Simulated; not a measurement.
# C8H11NSi: single points with varied inputs, part 2 of 2

Gaussian basis; the settings change from run to run. The steps go on from the part before.

## Step 7: rPW86-PBE/cc-pVDZ

This run has charge -1, multiplicity 2, the search for lower states set to off.

in.yaml reads:

```yaml
crystal:
  periodic: [false, false, false]
  atoms:
    - {symbol: C, position_ang: [-0.130602, 2.503960, -1.098245]}
    - {symbol: C, position_ang: [-0.698959, 2.130407, 0.047054]}
    - {symbol: N, position_ang: [-0.713815, 0.860746, 0.616028]}
    - {symbol: Si, position_ang: [-1.812568, 0.476550, 1.912287]}
    - {symbol: C, position_ang: [0.068099, -0.178751, 0.054014]}
    - {symbol: C, position_ang: [-0.532773, -1.364377, -0.351253]}
    - {symbol: C, position_ang: [0.238762, -2.410365, -0.838370]}
    - {symbol: C, position_ang: [1.612188, -2.272606, -0.943370]}
    - {symbol: C, position_ang: [2.213401, -1.083523, -0.548641]}
    - {symbol: C, position_ang: [1.450935, -0.044378, -0.047569]}
    - {symbol: H, position_ang: [-0.197542, 3.537737, -1.406632]}
    - {symbol: H, position_ang: [0.401836, 1.814355, -1.740132]}
    - {symbol: H, position_ang: [-1.230438, 2.866399, 0.644313]}
    - {symbol: H, position_ang: [-3.096490, -0.116375, 1.444379]}
    - {symbol: H, position_ang: [-2.115243, 1.755226, 2.603286]}
    - {symbol: H, position_ang: [-1.147931, -0.492869, 2.815412]}
    - {symbol: H, position_ang: [-1.611560, -1.462491, -0.293598]}
    - {symbol: H, position_ang: [-0.242094, -3.331791, -1.146072]}
    - {symbol: H, position_ang: [2.214846, -3.086190, -1.329396]}
    - {symbol: H, position_ang: [3.289253, -0.970485, -0.620262]}
    - {symbol: H, position_ang: [1.916198, 0.879623, 0.273568]}
basis:
  gaussian: {orbitals: cc-pVDZ}
total_charge: -1
magnetization: {spin_polarized: true, initial_magnetization: 1}
hamiltonian: {xc: {name: rPW86-PBE}}
scf: {lower_state_search: off}
output: {forces: true}
```

Started as:

```bash
dft run in.yaml --threads 4 --pin off --events-out ev --progress --plain --max-ram 46080MiB --backend cpu
```

The program printed (excerpt; [...] marks lines left out):

```text
Functional definition: rPW86-PBE
  name "rPW86-PBE"
  cite "Murray, Lee & Langreth, J. Chem. Theory Comput. 5, 2754 (2009) doi:10.1021/ct900365q"
  cite "Perdew, Burke & Ernzerhof, Phys. Rev. Lett. 77, 3865 (1996) doi:10.1103/PhysRevLett.77.3865"
  parent pbe
[...]
2514 factors; their error is unknown
[...]
mean field -17872.04920192 eV, -656.7856940607 hartree, gradient 2.0e-6 eV, S^2 0.752883; 0 other end points of the search recorded, 0 dependent functions left out
[...]
reference -17872.04934710 eV, -656.7856993959 hartree; 41, 40 occupied and 158, 159 virtual orbitals, 2514 factors
Total energy: -17872.04934710 eV, -656.7856993959 hartree
Atom 0 at    -0.130602     2.503960    -1.098245 Å, force     0.763259     0.428773    -1.498176 eV/Å
Atom 1 at    -0.698959     2.130407     0.047054 Å, force    -0.714740    -0.539629     1.236052 eV/Å
[...]
Atom 13 at    -3.096490    -0.116375     1.444379 Å, force    -0.464384    -0.195138    -0.031281 eV/Å
Atom 14 at    -2.115243     1.755226     2.603286 Å, force    -0.103194     0.409684     0.250083 eV/Å
Atom 15 at    -1.147931    -0.492869     2.815412 Å, force     0.090725    -0.273333     0.366190 eV/Å
Atom 16 at    -1.611560    -1.462491    -0.293598 Å, force    -0.515108    -0.030814    -0.091383 eV/Å
Atom 17 at    -0.242094    -3.331791    -1.146072 Å, force    -0.292761    -0.528091    -0.168274 eV/Å
Atom 18 at     2.214846    -3.086190    -1.329396 Å, force     0.317075    -0.440645    -0.244944 eV/Å
Atom 19 at     3.289253    -0.970485    -0.620262 Å, force     0.600045     0.099079    -0.043193 eV/Å
Atom 20 at     1.916198     0.879623     0.273568 Å, force     0.254089     0.470011     0.128258 eV/Å
Dipole moment:    -0.093605     0.016977     0.162843 e Å
Checks for a lower state left out: stability, starts, cluster_reference, orbital_swaps, neighbouring_geometries, increment
```

Wall time 11 s (4 threads of AMD EPYC 7R13, shared host); peak memory 1.2 GiB.

Largest force 1.993 eV/Å, ⟨S²⟩ 0.753.

## Step 8: HSE06/aug-cc-pVDZ

This run has charge -1, multiplicity 2, atoms shaken by 0.15 Å, D3(BJ) dispersion, high accuracy.

in.yaml reads:

```yaml
crystal:
  periodic: [false, false, false]
  atoms:
    - {symbol: C, position_ang: [-0.363754, 2.389324, -0.908999]}
    - {symbol: C, position_ang: [-0.856177, 2.132603, 0.119849]}
    - {symbol: N, position_ang: [-0.318779, 0.597773, 0.763927]}
    - {symbol: Si, position_ang: [-2.045303, 0.373300, 2.112593]}
    - {symbol: C, position_ang: [0.150468, -0.214096, 0.016158]}
    - {symbol: C, position_ang: [-0.561061, -1.425780, -0.529564]}
    - {symbol: C, position_ang: [0.174501, -2.511234, -0.791617]}
    - {symbol: C, position_ang: [1.783249, -2.367628, -0.950334]}
    - {symbol: C, position_ang: [2.128375, -1.286129, -0.446848]}
    - {symbol: C, position_ang: [1.802448, -0.013305, -0.034335]}
    - {symbol: H, position_ang: [-0.327975, 3.439796, -1.807952]}
    - {symbol: H, position_ang: [0.269505, 2.033738, -1.805523]}
    - {symbol: H, position_ang: [-0.920703, 2.969865, 0.759069]}
    - {symbol: H, position_ang: [-3.147294, -0.184189, 1.565151]}
    - {symbol: H, position_ang: [-2.221201, 1.638303, 2.705554]}
    - {symbol: H, position_ang: [-1.096947, -0.822273, 2.669558]}
    - {symbol: H, position_ang: [-1.601300, -1.481860, -0.286814]}
    - {symbol: H, position_ang: [-0.231107, -3.190591, -1.045286]}
    - {symbol: H, position_ang: [1.998401, -2.975750, -1.371783]}
    - {symbol: H, position_ang: [3.138439, -1.151494, -0.468087]}
    - {symbol: H, position_ang: [1.991732, 0.855175, 0.154896]}
basis:
  gaussian: {orbitals: aug-cc-pVDZ}
total_charge: -1
magnetization: {spin_polarized: true, initial_magnetization: 1}
hamiltonian: {xc: {name: HSE06}, dispersion: d3bj}
accuracy: high
output: {forces: true}
```

Started as:

```bash
dft run in.yaml --threads 4 --pin off --events-out ev --progress --plain --max-ram 46080MiB --backend cuda --devices 0, --max-vram 37GiB
```

The program printed:

```text
Functional definition: HSE06
  name "HSE06"
  cite "Heyd, Scuseria & Ernzerhof, J. Chem. Phys. 118, 8207 (2003) doi:10.1063/1.1564060"
  cite "Krukau, Vydrov, Izmaylov & Scuseria, J. Chem. Phys. 125, 224106 (2006) doi:10.1063/1.2404663"
  cite "Heyd & Scuseria, J. Chem. Phys. 120, 7274 (2004) doi:10.1063/1.1668634"
  cite "Ernzerhof & Perdew, J. Chem. Phys. 109, 3313 (1998) doi:10.1063/1.476928"
  cite "Perdew, Burke & Ernzerhof, Phys. Rev. Lett. 77, 3865 (1996) doi:10.1103/PhysRevLett.77.3865"
  parent pbe
  parameter a = 0.25
  parameter omega = 0.11/bohr
  # The whole range is PBE's own exchange, as in plane waves. The composition of these papers is wPBEh.
  exchange = pbe_x - a*pbe_x_sr(omega) + a*exact_x_sr(omega)
  correlation = pbe_c
6362 factors; integrals over basis functions are off by at most 3.8e-9 eV
247 factors; integrals over basis functions are off by at most 1.6e-9 eV
mean field evaluation 1: about -17786.8500 eV, gradient 6.0e1 eV
mean field evaluation 2: about -17437.2486 eV, gradient 1.9e2 eV
mean field evaluation 4: about -17801.7623 eV, gradient 3.3e1 eV
mean field evaluation 8: about -17808.2194 eV, gradient 1.6e0 eV
mean field evaluation 16: about -17808.5518 eV, gradient 6.5e-2 eV
mean field evaluation 32: about -17808.5519 eV, gradient 1.9e-4 eV
mean field evaluation 64: about -17808.4630 eV, gradient 4.5e-1 eV
mean field -17808.55193227 eV, -654.4522124410 hartree, gradient 9.8e-8 eV, S^2 0.767117; 8 other end points of the search recorded, 0 dependent functions left out
the calculation of the forces begins
reference -17808.55193868 eV, -654.4522126766 hartree; 41, 40 occupied and 292, 293 virtual orbitals, 6362 factors
Total energy: -17809.01802192 eV, -654.4693409197 hartree
Atom 0 at    -0.363754     2.389324    -0.908999 Å, force     7.306768     5.470096   -19.275992 eV/Å
Atom 1 at    -0.856177     2.132603     0.119849 Å, force    -3.107521    -4.386518    11.402808 eV/Å
Atom 2 at    -0.318779     0.597773     0.763927 Å, force    -7.425982     9.040459     7.629124 eV/Å
Atom 3 at    -2.045303     0.373300     2.112593 Å, force     6.459217    -2.284315    -1.107829 eV/Å
Atom 4 at     0.150468    -0.214096     0.016158 Å, force     4.838864    -5.938099    -5.350109 eV/Å
Atom 5 at    -0.561061    -1.425780    -0.529564 Å, force     2.490502     2.707022     2.100306 eV/Å
Atom 6 at     0.174501    -2.511234    -0.791617 Å, force    12.724696    15.812663     3.844418 eV/Å
Atom 7 at     1.783249    -2.367628    -0.950334 Å, force   -19.159604    16.142668    14.462757 eV/Å
Atom 8 at     2.128375    -1.286129    -0.446848 Å, force     6.370304     8.303643     2.259044 eV/Å
Atom 9 at     1.802448    -0.013305    -0.034335 Å, force   -10.730588   -12.697825    -2.970277 eV/Å
Atom 10 at    -0.327975     3.439796    -1.807952 Å, force    -0.843416    -0.615927     3.214523 eV/Å
Atom 11 at     0.269505     2.033738    -1.805523 Å, force    -1.072738    -1.926718     2.300607 eV/Å
Atom 12 at    -0.920703     2.969865     0.759069 Å, force    -1.374731     0.516631     1.844414 eV/Å
Atom 13 at    -3.147294    -0.184189     1.565151 Å, force    -3.108916    -1.231534    -1.258795 eV/Å
Atom 14 at    -2.221201     1.638303     2.705554 Å, force    -0.113198     1.434026     0.950819 eV/Å
Atom 15 at    -1.096947    -0.822273     2.669558 Å, force    -1.425312     1.258262     0.317953 eV/Å
Atom 16 at    -1.601300    -1.481860    -0.286814 Å, force    -1.070640     0.112827    -0.093341 eV/Å
Atom 17 at    -0.231107    -3.190591    -1.045286 Å, force    -9.512530   -17.262143    -6.049483 eV/Å
Atom 18 at     1.998401    -2.975750    -1.371783 Å, force    10.528388   -23.893425   -16.207141 eV/Å
Atom 19 at     3.138439    -1.151494    -0.468087 Å, force     4.617451    -0.442296    -0.416780 eV/Å
Atom 20 at     1.991732     0.855175     0.154896 Å, force     3.608986     9.880503     2.402975 eV/Å
Dipole moment:    -0.147920    -0.107420     0.030217 e Å
```

It took 23 s on 1 × H100 (card shared with other runs) with 4 threads of AMD EPYC 7R13, shared host; peak host memory 1.7 GiB.

Largest force 30.731 eV/Å, ⟨S²⟩ 0.767.

## Step 9: B97M-V/6-31G*

Set apart from the defaults: atoms shaken by 0.15 Å.

in.yaml reads:

```yaml
crystal:
  periodic: [false, false, false]
  atoms:
    - {symbol: C, position_ang: [-0.032852, 2.674911, -1.114766]}
    - {symbol: C, position_ang: [-0.678321, 2.063770, -0.051710]}
    - {symbol: N, position_ang: [-0.672469, 0.497219, 0.327073]}
    - {symbol: Si, position_ang: [-1.829713, 0.546887, 1.856058]}
    - {symbol: C, position_ang: [-0.077239, 0.077659, -0.027511]}
    - {symbol: C, position_ang: [-0.639086, -1.262015, -0.590612]}
    - {symbol: C, position_ang: [-0.026315, -2.072398, -0.785108]}
    - {symbol: C, position_ang: [1.528434, -2.299849, -0.966635]}
    - {symbol: C, position_ang: [2.234116, -0.936439, -0.388365]}
    - {symbol: C, position_ang: [1.621602, 0.184962, -0.189701]}
    - {symbol: H, position_ang: [-0.071405, 3.733179, -1.466759]}
    - {symbol: H, position_ang: [0.577311, 2.009297, -1.738800]}
    - {symbol: H, position_ang: [-1.340318, 2.897364, 0.689731]}
    - {symbol: H, position_ang: [-3.351482, 0.031187, 1.607225]}
    - {symbol: H, position_ang: [-2.162666, 1.824740, 2.408926]}
    - {symbol: H, position_ang: [-1.088308, -0.341897, 2.658649]}
    - {symbol: H, position_ang: [-1.575964, -1.546071, -0.329786]}
    - {symbol: H, position_ang: [-0.184976, -3.528899, -1.127348]}
    - {symbol: H, position_ang: [2.142690, -2.710538, -1.256744]}
    - {symbol: H, position_ang: [3.430325, -0.671363, -0.644040]}
    - {symbol: H, position_ang: [2.093266, 0.907571, 0.340064]}
basis:
  gaussian: {orbitals: "6-31G*"}
hamiltonian: {xc: {name: B97M-V}}
output: {forces: true}
```

Started as:

```bash
dft run in.yaml --threads 4 --pin off --events-out ev --progress --plain --max-ram 46080MiB --backend cpu
```

The program printed (excerpt; [...] marks lines left out):

```text
Functional definition: B97M-V
  name "B97M-V"
  cite "Mardirossian & Head-Gordon, J. Chem. Phys. 142, 074111 (2015) doi:10.1063/1.4907719"
  cite "Becke, J. Chem. Phys. 107, 8554 (1997) doi:10.1063/1.475007"
  cite "Vydrov & Van Voorhis, J. Chem. Phys. 133, 244103 (2010) doi:10.1063/1.3521275"
  # Of w^i u^j: cxij and so on, Table III.
[...]
  gx(w, u) = cx00 + cx01*u + cx02*u^2 + (cx10 + cx11*u)*w
  gss(w, u) = css00 + css02*u^2 + css10*w + (css32*w^3 + css42*w^4)*u^2
  gos(w, u) = cos00 + cos01*u + cos03*u^3 + cos10*w + cos32*w^3*u^2
[...]
      + integral(e_c_pw_mod_opposite_spin*gos(b97_w_opposite, b97_u_opposite)) + vv10(b, c)
2174 factors; their error is unknown
[...]
mean field -17797.12688236 eV, -654.0323496009 hartree, gradient 1.7e-5 eV, S^2 0.000000; 1 other end points of the search recorded, 0 dependent functions left out
[...]
Atom 11 at     0.577311     2.009297    -1.738800 Å, force    -0.034690     0.288792     0.045911 eV/Å
Atom 12 at    -1.340318     2.897364     0.689731 Å, force     1.615545    -2.743841    -1.965644 eV/Å
Atom 13 at    -3.351482     0.031187     1.607225 Å, force     1.692905     0.186083     0.034986 eV/Å
Atom 14 at    -2.162666     1.824740     2.408926 Å, force     0.390508     0.955629     0.418660 eV/Å
Atom 15 at    -1.088308    -0.341897     2.658649 Å, force     0.764504    -0.925040     1.011106 eV/Å
Atom 16 at    -1.575964    -1.546071    -0.329786 Å, force    -3.744216     0.942385     0.776911 eV/Å
Atom 17 at    -0.184976    -3.528899    -1.127348 Å, force    -1.117096     3.296673     1.048284 eV/Å
Atom 18 at     2.142690    -2.710538    -1.256744 Å, force    18.562457   -15.466539   -10.056050 eV/Å
Atom 19 at     3.430325    -0.671363    -0.644040 Å, force    -2.663553    -1.633874     1.127904 eV/Å
Atom 20 at     2.093266     0.907571     0.340064 Å, force     0.830574     3.200703     1.056232 eV/Å
Dipole moment:    -0.418929     0.746996     0.436099 e Å
```

Wall time 11 s (4 threads of AMD EPYC 7R13, shared host); peak memory 1.2 GiB.

Largest force 162.492 eV/Å, dipole 4.62 D.

## Step 10: B2PLYP/def2-mTZVP

Options: a grid of angular degree 23.

in.yaml reads:

```yaml
crystal:
  periodic: [false, false, false]
  atoms:
    - {symbol: C, position_ang: [-0.130602, 2.503960, -1.098245]}
    - {symbol: C, position_ang: [-0.698959, 2.130407, 0.047054]}
    - {symbol: N, position_ang: [-0.713815, 0.860746, 0.616028]}
    - {symbol: Si, position_ang: [-1.812568, 0.476550, 1.912287]}
    - {symbol: C, position_ang: [0.068099, -0.178751, 0.054014]}
    - {symbol: C, position_ang: [-0.532773, -1.364377, -0.351253]}
    - {symbol: C, position_ang: [0.238762, -2.410365, -0.838370]}
    - {symbol: C, position_ang: [1.612188, -2.272606, -0.943370]}
    - {symbol: C, position_ang: [2.213401, -1.083523, -0.548641]}
    - {symbol: C, position_ang: [1.450935, -0.044378, -0.047569]}
    - {symbol: H, position_ang: [-0.197542, 3.537737, -1.406632]}
    - {symbol: H, position_ang: [0.401836, 1.814355, -1.740132]}
    - {symbol: H, position_ang: [-1.230438, 2.866399, 0.644313]}
    - {symbol: H, position_ang: [-3.096490, -0.116375, 1.444379]}
    - {symbol: H, position_ang: [-2.115243, 1.755226, 2.603286]}
    - {symbol: H, position_ang: [-1.147931, -0.492869, 2.815412]}
    - {symbol: H, position_ang: [-1.611560, -1.462491, -0.293598]}
    - {symbol: H, position_ang: [-0.242094, -3.331791, -1.146072]}
    - {symbol: H, position_ang: [2.214846, -3.086190, -1.329396]}
    - {symbol: H, position_ang: [3.289253, -0.970485, -0.620262]}
    - {symbol: H, position_ang: [1.916198, 0.879623, 0.273568]}
basis:
  gaussian: {orbitals: def2-mTZVP, final_grid: {core_spheres: 8, valence_spheres: 7, degree: 23}}
hamiltonian: {xc: {name: B2PLYP}}
output: {forces: true}
```

The command is unchanged.

The program printed (excerpt; [...] marks lines left out):

```text
Functional definition: B2PLYP
  name "B2PLYP"
  cite "Grimme, J. Chem. Phys. 124, 034108 (2006) doi:10.1063/1.2148954"
  cite "Becke, Phys. Rev. A 38, 3098 (1988) doi:10.1103/PhysRevA.38.3098"
  cite "Lee, Yang & Parr, Phys. Rev. B 37, 785 (1988) doi:10.1103/PhysRevB.37.785"
[...]
2140 factors; integrals over basis functions are off by at most 1.2e-3 eV
[...]
mean field -17818.76909404 eV, -654.8276862105 hartree, gradient 5.7e-6 eV, S^2 0.000000; 0 other end points of the search recorded, 0 dependent functions left out
14 core orbitals not correlated: weight in the atoms' cores, before any rotation towards them, 1.000 or more for the frozen orbitals, at most 0.000 for the correlated occupied ones
reference -17818.76931069 eV, -654.8276941723 hartree; 26, 26 occupied and 186, 186 virtual orbitals, 2140 factors
second order -44.09116276 eV of doubles, -0.00000000 eV of singles
[...]
Atom 11 at     0.401836     1.814355    -1.740132 Å, force    -0.047970     0.094579     0.028228 eV/Å
Atom 12 at    -1.230438     2.866399     0.644313 Å, force     0.064193    -0.017358    -0.076277 eV/Å
Atom 13 at    -3.096490    -0.116375     1.444379 Å, force     0.089684     0.039447     0.059624 eV/Å
Atom 14 at    -2.115243     1.755226     2.603286 Å, force     0.007871    -0.105320    -0.039495 eV/Å
Atom 15 at    -1.147931    -0.492869     2.815412 Å, force    -0.068000     0.072932    -0.054842 eV/Å
Atom 16 at    -1.611560    -1.462491    -0.293598 Å, force     0.069819    -0.020132    -0.036698 eV/Å
Atom 17 at    -0.242094    -3.331791    -1.146072 Å, force     0.024519     0.046168     0.011600 eV/Å
Atom 18 at     2.214846    -3.086190    -1.329396 Å, force    -0.030444     0.040169     0.021670 eV/Å
Atom 19 at     3.289253    -0.970485    -0.620262 Å, force    -0.052955    -0.012752     0.005798 eV/Å
Atom 20 at     1.916198     0.879623     0.273568 Å, force    -0.017278    -0.061086    -0.013609 eV/Å
Dipole moment:     0.019532    -0.119583     0.076193 e Å
```

Run time: 15 s. Hardware: 4 threads of AMD EPYC 7R13, shared host; peak memory 1.2 GiB.

Largest force 0.431 eV/Å, dipole 0.69 D.

## Step 11: All runs side by side

| level | charge | multiplicity | geometry | functions | energy (eV) | time |
| --- | --- | --- | --- | --- | --- | --- |
| r2SCAN0/aug-cc-pVDZ | 0 | 1 | relaxed | 333 | -17835.763 | 6.5 s |
| revPBE/aug-cc-pVDZ | 0 | 1 | shaken | 333 | -17821.937 | 5.5 s |
| PBE/def2-mTZVP | 0 | 1 | shaken | 226 | -17804.724 | 6 s |
| wB97X-V/def2-SVPD | 0 | 1 | shaken | 292 | -17828.535 | 6 s |
| SVWN5/6-31G* | 0 | 1 | relaxed | 176 | -17720.075 | 1.9 s |
| rPW86-PBE/cc-pVDZ | -1 | 2 | relaxed | 199 | -17872.049 | 11 s |
| HSE06/aug-cc-pVDZ | -1 | 2 | shaken | 333 | -17809.018 | 23 s |
| B97M-V/6-31G* | 0 | 1 | shaken | 176 | -17797.127 | 11 s |
| B2PLYP/def2-mTZVP | 0 | 1 | relaxed | 226 | -17830.674 | 15 s |

## Step 12: What came out

The summary covers parts 1 to 2.

| quantity | value |
| --- | --- |
| runs | 9 |
| quickest | SVWN5/6-31G*, 1.9 s |
| slowest | HSE06/aug-cc-pVDZ, 23 s |
| spread of total energies, same state and geometry | 115.7 eV |
| dipole, same state and geometry | 0.69 to 0.70 D |

What this shows: HSE06/aug-cc-pVDZ took 12 times as long as SVWN5/6-31G*. The jobs differ in tasks and options as well as level. The totals spread over 116 eV; they can't be compared across methods or bases. At the PBE0-D4/def2-TZVP geometry and in the same state, the sound runs without point charges leave forces up to 0.56 eV/Å (r2SCAN0/aug-cc-pVDZ), against 162.5 eV/Å where the atoms were moved.
